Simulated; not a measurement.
# ReC6: a trial structure relaxed, part 2 of 2

Aim: relax a trial structure of ReC6 and see where it ends.

DFT PBE, scalar-relativistic, plane waves, PAW. Earlier steps stand in the parts before.

### 4 Final relaxation

The end of the coarse run is made exact in the group found at a tolerance of 0.06 Å and reduced to its primitive cell.

input.yaml

```yaml
crystal:
  lattice:
    - [-2.6929913371, 2.6929913371, 2.6929913371]
    - [2.6929913371, -2.6929913371, 2.6929913371]
    - [2.6929913371, 2.6929913371, -2.6929913371]
  atoms:
    - { symbol: Re, position: [0.0, 0.0, 0.0] }
    - { symbol: C, position: [0.6203401316, 0.6203401316, 0.0] }
    - { symbol: C, position: [0.3796598684, 0.3796598684, 0.0] }
    - { symbol: C, position: [0.0, 0.3796598684, 0.3796598684] }
    - { symbol: C, position: [0.0, 0.6203401316, 0.6203401316] }
    - { symbol: C, position: [0.6203401316, 0.0, 0.6203401316] }
    - { symbol: C, position: [0.3796598684, 0.0, 0.3796598684] }
basis:
  ecutwfc: 420
kpoints:
  mp_grid: { grid: [10, 10, 10] }
hamiltonian:
  xc: pbe
scf:
  occupations: { method: gaussian, width: 0.1 }
output:
  forces: true
  stress: true
  eigenvalues: true
  write_density: true
  write_potential: true
  elf: true
  volumetric_format: npy
relax:
  adjacent_minimum: "off"
  f_tol: 0.01
  max_steps: 80
  cell: { stress_tol: 0.05 }
```

Launch:

```bash
$ dft run input.yaml --threads 1 --pin off --max-ram 2048MiB --backend cpu --events-out ev --progress --plain --runs-dir out
```

What it wrote:

```text
Warning: RAYON_NUM_THREADS=1 ignored (pool sized by the plan → 1); use --threads N
Engine: dft, x86_64-unknown-linux-gnu
Pseudopotentials: kind: paw
Pseudopotential: Re, paw, valence charge 15, recommended cutoff 420 eV (normal), Re.paw
Pseudopotential: C, paw, valence charge 4, recommended cutoff 420 eV (normal), C.paw
Functional definition: PBE
  parameter kappa = 0.804
  parameter beta = 0.06672455060314922
  exchange = pbe_x(kappa = kappa, mu = beta*pi^2/3)
  correlation = pbe_c(beta = beta)
Crystal: 7 atoms, lattice volume = 78.120 Å³
Basis set: ecut = 420 eV, 1505 PW (Γ), exchange–correlation on 64×64×64 points (8 copies of the dense FFT grid, shifted against one another)
Bands: 27, of which v1, the nominal top of the filled ones, is band 20 counted from 1 (19 counted from 0)
Symmetry: 48 space group operations
Space group: Im-3m (ITA 229), of the structure as read, at distance tolerance 4.3e-5 Å
k-points: 47 of 1000
Non-local potential: Re, projectors of the file, l = 0: 3, l = 1: 2, l = 2: 2, l = 3: 1
Non-local potential: C, projectors of the file, l = 0: 2, l = 1: 2, l = 2: 1
PAW form: soft (Blöchl's): semilocal exchange-correlation on the pseudo side does not see the compensation charge
PAW one-centre angular grid: Re, 590 points (default); XC on 64 Gauss nodes
PAW one-centre angular grid: C, 110 points (default); XC on 64 Gauss nodes
Initial density: superposition of atomic densities (neutral atoms: chi_scale 0, normalization atom), corrected by the library's trained network
Initial wavefunctions: pseudopotential atomic-orbital guess
Functional: x = pbe(κ = 0.804, μ = 0.2195149727645171), c = pbe(β = 0.06672455060314922)
SCF iter   1: F=—  HF=-12362.685475 eV  |F-HF|=—  |Δ(HF+E_count)|=         —  Δρ=9.92e-3  dr2=7.10e-2  ethr=1.77e-3  ⟨swp⟩=5.3  Hψ=5368  notcnv=0  defer=17
preconditioner: auto → Kerker (q_TF=auto, 2.430 Å⁻¹)  [metal: Δε(μ)=0.073 eV  Ē_g=9.562 eV  σ=0.100 eV  W_gap=0.36  n_scr=18 (ndim 8)  ℏωp=23.4 eV  f_vac=0.000  D(μ)=2.05/eV (n_scr^D=12)]
SCF iter   2: F=—  HF=-12362.668450 eV  |F-HF|=—  |Δ(HF+E_count)|=   1.70e-2  Δρ=5.38e-3  dr2=2.21e-2  ethr=1.82e-4  ⟨swp⟩=1.3  Hψ=1816  notcnv=0  defer=29
SCF iter   3: F=—  HF=-12362.660597 eV  |F-HF|=—  |Δ(HF+E_count)|=   7.85e-3  Δρ=6.93e-4  dr2=3.32e-4  ethr=5.66e-5  ⟨swp⟩=2.0  Hψ=1901  notcnv=0  defer=29
SCF iter   4: F=—  HF=-12362.660694 eV  |F-HF|=—  |Δ(HF+E_count)|=   9.72e-5  Δρ=2.01e-4  dr2=4.20e-5  ethr=8.51e-7  ⟨swp⟩=2.6  Hψ=1768  notcnv=0  defer=29
SCF iter   5: F=—  HF=-12362.660731 eV  |F-HF|=—  |Δ(HF+E_count)|=   3.68e-5  Δρ=4.85e-5  dr2=1.41e-6  ethr=1.08e-7  ⟨swp⟩=2.0  Hψ=1788  notcnv=0  defer=29
SCF iter   6: F=-12362.660734 eV  HF=-12362.660734 eV  |F-HF|=9.99e-8  |Δ(HF+E_count)|=   2.80e-6  Δρ=9.11e-6  dr2=5.42e-8  ethr=2.56e-10  ⟨swp⟩=13.4  Hψ=9491  notcnv=0
SCF 1 converged in 6 iterations: F = -12362.660734 eV  dr2 = 5.42e-8
relax step   1: F+E_penalty+E_count = -12362.66073419 eV  Δ(F+E_penalty+E_count) = +0.000e0 eV  max|allowed force component| = 2.135e-1 eV/Å  Δτ_max = 0.0000 Å  P = -0.389 GPa  Ω = 78.120 Å³  (6 SCF iters, dr2 threshold 1.00e-7 eV, accepted)
Crystal: 7 atoms, lattice volume = 77.791 Å³
Initial density: handed on by an earlier stage of this run
Initial wavefunctions: those handed on with the density
iter 1 solved again at ethr=5.33e-6 eV; its pass at ethr=3.10e-3 eV (dr2=2.08e-3 eV) is discarded
SCF iter   1: F=—  HF=-12362.663359 eV  |F-HF|=—  |Δ(HF+E_count)|=         —  Δρ=1.05e-3  dr2=2.05e-3  ethr=5.33e-6  ⟨swp⟩=1.7  Hψ=5096  notcnv=0
preconditioner: auto → Kerker (q_TF=auto, 2.432 Å⁻¹)  [metal: Δε(μ)=0.058 eV  Ē_g=9.591 eV  σ=0.100 eV  W_gap=0.30  n_scr=18 (ndim 8)  ℏωp=23.4 eV  f_vac=0.000  D(μ)=2.12/eV (n_scr^D=12)]
SCF iter   2: F=—  HF=-12362.663158 eV  |F-HF|=—  |Δ(HF+E_count)|=   2.01e-4  Δρ=5.14e-4  dr2=5.09e-4  ethr=5.25e-6  ⟨swp⟩=1.0  Hψ=1269  notcnv=0
SCF iter   3: F=—  HF=-12362.663082 eV  |F-HF|=—  |Δ(HF+E_count)|=   7.60e-5  Δρ=8.96e-5  dr2=9.23e-6  ethr=1.30e-6  ⟨swp⟩=1.5  Hψ=1428  notcnv=0
iter 4 did not close the SCF: its close was put off for the readings that it lacked (scf_convergence_deferred on its scf_iter line)
SCF iter   4: F=-12362.663081 eV  HF=-12362.663081 eV  |F-HF|=1.93e-7  |Δ(HF+E_count)|=   1.18e-6  Δρ=2.67e-5  dr2=5.80e-7  ethr=2.37e-8  ⟨swp⟩=2.0  Hψ=1849  notcnv=0
iter 5 did not close the SCF: its close was put off for the readings that it lacked (scf_convergence_deferred on its scf_iter line)
SCF iter   5: F=-12362.663081 eV  HF=-12362.663081 eV  |F-HF|=1.21e-8  |Δ(HF+E_count)|=   1.33e-7  Δρ=4.32e-6  dr2=1.40e-8  ethr=1.49e-9  ⟨swp⟩=2.5  Hψ=1985  notcnv=0
SCF iter   6: F=-12362.663081 eV  HF=-12362.663081 eV  |F-HF|=7.64e-10  |Δ(HF+E_count)|=   1.51e-8  Δρ=9.80e-7  dr2=8.05e-10  ethr=3.58e-11  ⟨swp⟩=6.2  Hψ=7327  notcnv=0
the search or the solves at the SCF's close seem to have found levels that the self-consistency loop had missed (the run counts 1). By its estimate they hold under 1e-12 electrons; where the run keeps them, the occupations were computed again with them
SCF 2 converged in 6 iterations: F = -12362.663081 eV  dr2 = 8.05e-10
relax step   2: F+E_penalty+E_count = -12362.66308117 eV  Δ(F+E_penalty+E_count) = -2.347e-3 eV  max|allowed force component| = 4.292e-2 eV/Å  Δτ_max = 0.0017 Å  P = +0.257 GPa  Ω = 77.791 Å³  energy of the carried Pulay correction = +8.768e-4 eV  (6 SCF iters, dr2 threshold 7.00e-7 eV, accepted)
Crystal: 7 atoms, lattice volume = 77.878 Å³
iter 1 solved again at ethr=5.18e-7 eV; its pass at ethr=3.10e-3 eV (dr2=2.02e-4 eV) is discarded
SCF iter   1: F=—  HF=-12362.662966 eV  |F-HF|=—  |Δ(HF+E_count)|=         —  Δρ=4.36e-4  dr2=2.01e-4  ethr=5.18e-7  ⟨swp⟩=1.3  Hψ=5057  notcnv=0
preconditioner: auto → Kerker (q_TF=auto, 2.431 Å⁻¹)  [metal: Δε(μ)=0.064 eV  Ē_g=9.582 eV  σ=0.100 eV  W_gap=0.32  n_scr=18 (ndim 8)  ℏωp=23.4 eV  f_vac=0.000  D(μ)=2.10/eV (n_scr^D=12)]
SCF iter   2: F=—  HF=-12362.662937 eV  |F-HF|=—  |Δ(HF+E_count)|=   2.95e-5  Δρ=2.33e-4  dr2=5.33e-5  ethr=5.14e-7  ⟨swp⟩=1.0  Hψ=1269  notcnv=0
SCF iter   3: F=—  HF=-12362.662932 eV  |F-HF|=—  |Δ(HF+E_count)|=   4.96e-6  Δρ=3.06e-5  dr2=6.40e-7  ethr=1.37e-7  ⟨swp⟩=2.2  Hψ=1848  notcnv=0
iter 4 did not close the SCF: its close was put off for the readings that it lacked (scf_convergence_deferred on its scf_iter line)
SCF iter   4: F=-12362.662932 eV  HF=-12362.662932 eV  |F-HF|=4.41e-8  |Δ(HF+E_count)|=   3.01e-7  Δρ=9.61e-6  dr2=5.58e-8  ethr=1.64e-9  ⟨swp⟩=2.2  Hψ=1958  notcnv=0
iter 5 did not close the SCF: its close was put off for the readings that it lacked (scf_convergence_deferred on its scf_iter line)
SCF iter   5: F=-12362.662932 eV  HF=-12362.662932 eV  |F-HF|=1.59e-9  |Δ(HF+E_count)|=   5.28e-8  Δρ=2.28e-6  dr2=5.06e-9  ethr=1.43e-10  ⟨swp⟩=2.3  Hψ=1900  notcnv=0
SCF iter   6: F=-12362.662932 eV  HF=-12362.662932 eV  |F-HF|=3.33e-10  |Δ(HF+E_count)|=   3.36e-9  Δρ=7.81e-7  dr2=6.59e-10  ethr=1.30e-11  ⟨swp⟩=5.8  Hψ=6877  notcnv=0
SCF 3 converged in 6 iterations: F = -12362.662932 eV  dr2 = 6.59e-10
relax step   3: F+E_penalty+E_count = -12362.66293216 eV  Δ(F+E_penalty+E_count) = +1.490e-4 eV  max|allowed force component| = 9.146e-3 eV/Å  Δτ_max = 0.0003 Å  P = -0.049 GPa  Ω = 77.878 Å³  energy of the carried Pulay correction = +6.448e-4 eV  (6 SCF iters, dr2 threshold 1.65e-7 eV, accepted)
[... 16 lines left out ...]
relax step   4: F+E_penalty+E_count = -12362.66225867 eV  Δ(F+E_penalty+E_count) = +6.735e-4 eV  max|allowed force component| = 8.956e-3 eV/Å  Δτ_max = 0.0000 Å  P = -0.060 GPa  Ω = 77.878 Å³  stress off target by 6.05e-2 GPa  SCF on the basis re-selected at this cell (its energy is not comparable with the rows above)  (8 SCF iters)
[... 13 lines left out ...]
relax step   5: F+E_penalty+E_count = -12362.66231092 eV  Δ(F+E_penalty+E_count) = -5.225e-5 eV  max|allowed force component| = 2.318e-5 eV/Å  Δτ_max = 0.0000 Å  P = -0.000 GPa  Ω = 77.860 Å³  energy of the carried Pulay correction = +4.773e-5 eV  (6 SCF iters, accepted)
iter 1 solved again at ethr=7.27e-8 eV; its pass at ethr=3.10e-3 eV (dr2=2.84e-5 eV) is discarded
SCF iter   1: F=—  HF=-12362.662297 eV  |F-HF|=—  |Δ(HF+E_count)|=         —  Δρ=5.22e-7  dr2=1.13e-10  ethr=7.27e-8  ⟨swp⟩=3.9  Hψ=8892  notcnv=0
eigensolver tolerance schedule: the retry pair's looser diagonalisation over-reported the residual by 251035.33 of it (diagonalisation noise at an unbounded share of the residual, at the tolerance the schedule requests for it); recorded, not acted on — ethr = c·dr2/N_el stays at c = 1.0e-1
SCF iter   2: F=—  HF=-12362.662311 eV  |F-HF|=—  |Δ(HF+E_count)|=   1.44e-5  Δρ=2.30e-7  dr2=1.86e-11  ethr=1.00e-12  ⟨swp⟩=4.0  Hψ=3495  notcnv=0
iter 3 did not close the SCF: its close was put off for the readings that it lacked (scf_convergence_deferred on its scf_iter line)
SCF iter   3: F=-12362.662311 eV  HF=-12362.662311 eV  |F-HF|=5.46e-12  |Δ(HF+E_count)|=  1.82e-12  Δρ=1.56e-7  dr2=8.61e-12  ethr=1.00e-12  ⟨swp⟩=1.0  Hψ=1269  notcnv=0
iter 4 did not close the SCF: its close was put off for the readings that it lacked (scf_convergence_deferred on its scf_iter line)
SCF iter   4: F=-12362.662311 eV  HF=-12362.662311 eV  |F-HF|=3.64e-12  |Δ(HF+E_count)|=  1.82e-12  Δρ=2.52e-8  dr2=3.22e-13  ethr=1.00e-12  ⟨swp⟩=1.0  Hψ=1269  notcnv=0
iter 5 did not close the SCF: its close was put off for the readings that it lacked (scf_convergence_deferred on its scf_iter line)
SCF iter   5: F=-12362.662311 eV  HF=-12362.662311 eV  |F-HF|=0.00e0  |Δ(HF+E_count)|=  9.09e-12  Δρ=1.65e-8  dr2=8.97e-14  ethr=1.00e-12  ⟨swp⟩=1.0  Hψ=1269  notcnv=0
iter 6 did not close the SCF: its close was put off for the readings that it lacked (scf_convergence_deferred on its scf_iter line)
SCF iter   6: F=-12362.662311 eV  HF=-12362.662311 eV  |F-HF|=0.00e0  |Δ(HF+E_count)|=  9.09e-12  Δρ=2.94e-9  dr2=5.91e-15  ethr=1.00e-12  ⟨swp⟩=1.0  Hψ=1269  notcnv=0
SCF iter   7: F=-12362.662311 eV  HF=-12362.662311 eV  |F-HF|=1.82e-12  |Δ(HF+E_count)|=  1.82e-12  Δρ=3.44e-9  dr2=5.13e-15  ethr=1.00e-12  ⟨swp⟩=2.6  Hψ=3474  notcnv=0
SCF 6 converged in 7 iterations: F = -12362.662311 eV  dr2 = 5.13e-15
relax step   6: F+E_penalty+E_count = -12362.66231092 eV  Δ(F+E_penalty+E_count) = +0.000e0 eV  max|allowed force component| = 2.495e-5 eV/Å  Δτ_max = 0.0000 Å  P = -0.001 GPa  Ω = 77.860 Å³  stress off target by 8.23e-4 GPa  SCF on the basis re-selected at this cell (its energy is not comparable with the rows above)  (7 SCF iters)
basis re-selected at this cell: Δ(F+E_penalty+E_count) = +0.000e0 eV, ΔP = -0.000 GPa vs the last step (what re-selecting the basis moved, of the pressure what is left beyond the Pulay correction that the steps carried, after the strain that the cell walked since its last selection, with what the two solves' SCF thresholds leave and, on support functions, any second-order correction that the steps lacked; it is no measure of the basis error at this ecutwfc). This SCF's stress stands 8.23e-4 GPa from its target on what of the cell is left free (relax.cell.stress_tol is 5.00e-2 GPa) and its largest allowed force component is 2.49e-5 eV/Å (relax.f_tol is 1.00e-2 eV/Å): within both
SCF converged after 7 iterations
Free energy (F): -12362.662311 eV
Harris-Foulkes:  -12362.662311 eV  (|F-HF|=1.82e-12)
Internal energy: -12362.651902 eV  (E = F + TS)
E sigma→0 (E₀):  -12362.657106 eV
Entropy (-TS):   -0.010409 eV (-1.487 meV/atom)
Fermi energy:    7.587990 eV
--- Per-component energies (eV) ---
  E_band       = -290.284511
  E_kinetic    = 1047.717367
  E_local      = -2160.921404  (includes V_loc(G=0)·N_el)
  E_nonlocal   = 213.262147
  E_hartree    = 717.270894
  E_xc         = -682.186711
  E_vxc        = -647.135000  (∫ρ·V_xc dr)
  E_paw        = -9249.793978  (= ΣΔE_a)
  E_vpaw       = -177.749374  (= ΣTr[D̂ρ^β])
  E_aug_tail   = -0.000033  (compensation charges beyond the density's cutoff)
  E_ewald      = -2248.000183
  E_smearing   = -0.010409  (= −TS)
  E_closure    = 0.000000  (closes the sum)
  Σ components = -12362.662311   (vs F -12362.662311, Δ=0.00e0)
--- Forces (eV/Å), atoms counted from 1 ---
  atom   1  Re    -0.00000000     0.00000000     0.00000000
  atom   2  C      0.00000000    -0.00000000    -0.00002495
  atom   3  C     -0.00000000     0.00000000     0.00002495
  atom   4  C      0.00002495    -0.00000000     0.00000000
  atom   5  C     -0.00002495    -0.00000000    -0.00000000
  atom   6  C     -0.00000000    -0.00002495     0.00000000
  atom   7  C     -0.00000000     0.00002495    -0.00000000
  max |Σ_I F_I| component: 2.15e-17 eV/Å
--- Stress (GPa, compression-positive) ---
       -0.000823       0.000000      -0.000000
        0.000000      -0.000823       0.000000
        0.000000      -0.000000      -0.000823
  P = ⅓ Tr σ = -0.0008 GPa (-0.008 kbar)
--- Band table (eV; the first three rows and the last of 47) ---
  k-point 0: bands = ["-72.3295", "-34.2198", "-34.2198", "-34.2198", "-7.4482", "-5.2049", "-5.2049", "1.3600", "2.2131", "2.2131", "2.7449", "2.7449", "2.7449", "3.7827", "3.7827", "3.7827", "5.1698", "5.1698", "5.1698", "7.8572", "7.8572", "7.8572", "13.5863", "13.5863", "13.5863", "14.5379", "14.5379"]
  k-point 1: bands = ["-72.3295", "-34.2200", "-34.2199", "-34.2198", "-7.3912", "-5.2531", "-5.2064", "1.0383", "1.7662", "2.0956", "2.7055", "3.1318", "3.2698", "3.5310", "3.6504", "3.8842", "5.2406", "5.5255", "5.5522", "7.7653", "7.7727", "7.9142", "13.4922", "13.5239", "13.5445", "14.3354", "14.4065"]
  k-point 2: bands = ["-72.3295", "-34.2203", "-34.2200", "-34.2198", "-7.2262", "-5.3936", "-5.2100", "0.4201", "1.2373", "2.0508", "2.6125", "3.1134", "3.2580", "3.9529", "4.0163", "4.1779", "5.4059", "6.1847", "6.2389", "7.5257", "7.7156", "8.1032", "13.1645", "13.2126", "13.3647", "13.8357", "14.2660"]
  k-point 46: bands = ["-72.3295", "-34.2208", "-34.2208", "-34.2208", "-6.3614", "-6.3614", "-5.0351", "1.2416", "1.2416", "1.2416", "1.6582", "2.1919", "2.1919", "4.8852", "4.8852", "4.8852", "5.9372", "5.9372", "5.9372", "8.1770", "8.1770", "8.1770", "13.9195", "13.9195", "13.9195", "14.2458", "14.2458"]
--- Relaxed structure (4 steps of the walk, 4 accepted, 2 SCFs on fresh bases) ---
  F+E_penalty+E_count = -12362.66231092 eV   max|allowed force component| = 2.495e-5 eV/Å   (the final SCF, on the basis selected at the relaxed cell)
  cell:  # Å, volume = 77.8598 Å³
    - [-2.68999296226256, 2.68999296226256, 2.68999296226256]
    - [2.68999296226256, -2.68999296226256, 2.68999296226256]
    - [2.68999296226256, 2.68999296226256, -2.68999296226256]
  atoms:
    - { symbol: Re, position: [2.7499115764376536e-20, -6.650112962626941e-21, 2.7678848547150264e-20] }
    - { symbol: C, position: [0.6207026905107427, 0.6207026905107427, 2.767884854715027e-20] }
    - { symbol: C, position: [0.37929730948925733, 0.37929730948925733, 2.767884854715026e-20] }
    - { symbol: C, position: [2.749911576437647e-20, 0.37929730948925733, 0.37929730948925733] }
    - { symbol: C, position: [2.749911576437647e-20, 0.6207026905107427, 0.6207026905107427] }
    - { symbol: C, position: [0.6207026905107427, -6.650112962626988e-21, 0.6207026905107427] }
    - { symbol: C, position: [0.37929730948925733, -6.650112962626905e-21, 0.37929730948925733] }
```

Run time: 32 s. Hardware: 1 thread of Intel Xeon Platinum 8488C (Sapphire Rapids), shared host; peak memory 0.45 GiB.

The steps of the relaxation:

```csv
step,E - E(step 1) (eV/cell),largest force component (eV/Å),pressure (GPa),volume (Å³)
1,0.0000,0.2135,-0.39,78.12
2,-0.0023,0.0429,0.26,77.79
3,-0.0022,0.0091,-0.05,77.88
4,-0.0015,0.0090,-0.06,77.88
5,-0.0016,0.0000,0.00,77.86
6,-0.0016,0.0000,0.00,77.86
```

Step 1 is the start. Steps 4, 6 each repeat the geometry before them on a plane-wave basis chosen anew, so the energy can jump there without any move.

Lengths and angles in the start's conventional setting:

|  | before | after | change |
| --- | --- | --- | --- |
| a (Å) | 5.386 | 5.380 | -0.1 % |
| b (Å) | 5.386 | 5.380 | -0.1 % |
| c (Å) | 5.386 | 5.380 | -0.1 % |
| volume (Å³/atom) | 11.16 | 11.12 | -0.3 % |
| shortest distance (Å) | 1.296 | 1.299 | +0.2 % |
| space group (0.01 Å) | Im-3m | Im-3m | same |

The run keeps the 48 symmetry operations of the start, so it could not have lowered the symmetry.

The maps below are laid out on this run's own conventional cell (a, b, c = 5.380, 5.380, 5.380 Å).

Density in a lattice plane of the grid's cell (edges 5.38 and 5.38 Å, at 0.000 of the third edge), which holds Re and C.

Ten even steps from ' ' (0.08 e/Å³) to '@' (6.79 e/Å³):
```
@@@@##--......::::::::::::::::::::::......--##@@
**++--..      ......................      ..--**
::::..                                      ..::
....                                          ..
......                                      ....
::::..                                      ..::
::::..                                      ..::
::::..                ......                ..::
--::..              ..::::::..              ..::
----..              ..------..              ..--
--::..              ..::::::..              ..::
::::..                ......                ..::
::::..                                      ..::
::::..                                      ..::
......                                      ....
....                                          ..
::::..                                      ..::
****--..      ......................      ..--++
@@@@##--......::::::::::::::::::::::......--##@@
@@@@%%==......::::::----------::::::......==%%@@
```
Columns run along the first of these edges and rows up along the second, over one cell in 24 and 20 even steps from the bottom left corner. Atoms in the plane (fractional): Re at (0.00, 0.00), C at (0.00, 0.62), C at (0.00, 0.38), C at (0.38, 0.00), C at (0.62, 0.00).

ELF in the same plane.

Ten even steps from ' ' (0.05) to '@' (0.91):
```
++**##++::++@@@@**::==%%@@%%==::**@@@@++::++##**
####**--::==%%@@%%****%%@@%%****%%@@%%==::--**##
----::::::--**####******##******####**--::::::--
======--::::::----------------------::::::--====
@@@@@@##++::                          ::++##@@@@
%%%%@@%%**::        ..::--::..        ::**%%@@%%
..--**##**::    ..--++**##**++--..    ::**##**--
  ..++**++::  ..--**%%%%@@%%%%**--..  ::++**++..
####%%##++::  ..++##@@@@@@@@@@##++..  ::++##%%##
@@@@@@%%++::  ::++%%@@@@@@@@@@%%++::  ::++%%@@@@
####%%##++::  ..++##@@@@@@@@@@##++..  ::++##%%##
  ..++**++::  ..--**%%%%@@%%%%**--..  ::++**++..
..--**##**::    ..--++**##**++--..    ::**##**--
%%%%@@%%**::        ..::--::..        ::**%%@@%%
@@@@@@##++::                          ::++##@@@@
======--::::::----------------------::::::--====
----::::::--**####******##******####**--::::::--
####**--::==%%@@%%****%%@@%%****%%@@%%==::--**##
++**##++::++@@@@**::==%%@@%%==::**@@@@++::++##**
..==##++::++@@@@==  ::%%@@%%::  ==@@@@++::++##==
```
Columns run along the first of these edges and rows up along the second, over one cell in 24 and 20 even steps from the bottom left corner. Atoms in the plane (fractional): Re at (0.00, 0.00), C at (0.00, 0.62), C at (0.00, 0.38), C at (0.38, 0.00), C at (0.62, 0.00).

Both are smooth fields of the valence electrons: close to the nuclei they are not physical.

The highest ELF values outside the cores: 0.91 on the C–C line, 0.6 Å from C; 0.90 in the shell around C, 0.5 Å from C.

### 5 Outcome

This closing draws on all 2 parts. Changes of volume or cell count from the first structure of part 1.

```
                              quantity                                                                      value
symmetry at the end (tolerance 0.05 Å)                                                space group Im-3m (No. 229)
                     conventional cell  a = 5.380 Å, b = 5.380 Å, c = 5.380 Å, α = 90.00°, β = 90.00°, γ = 90.00°
                                volume                                                              11.12 Å³/atom
              energy over the elements                                                              +1.58 eV/atom
                       gap on the mesh                                                               none (metal)
```

In words: The space group Im-3m (No. 229) is kept, and the volume per atom shrinks by 37.7 % from the first guess. With a positive formation energy it can't be a ground state. No finished test with a distortion of lower symmetry is shown, so the end may be a saddle point. The runs treat Re without spin-orbit coupling.
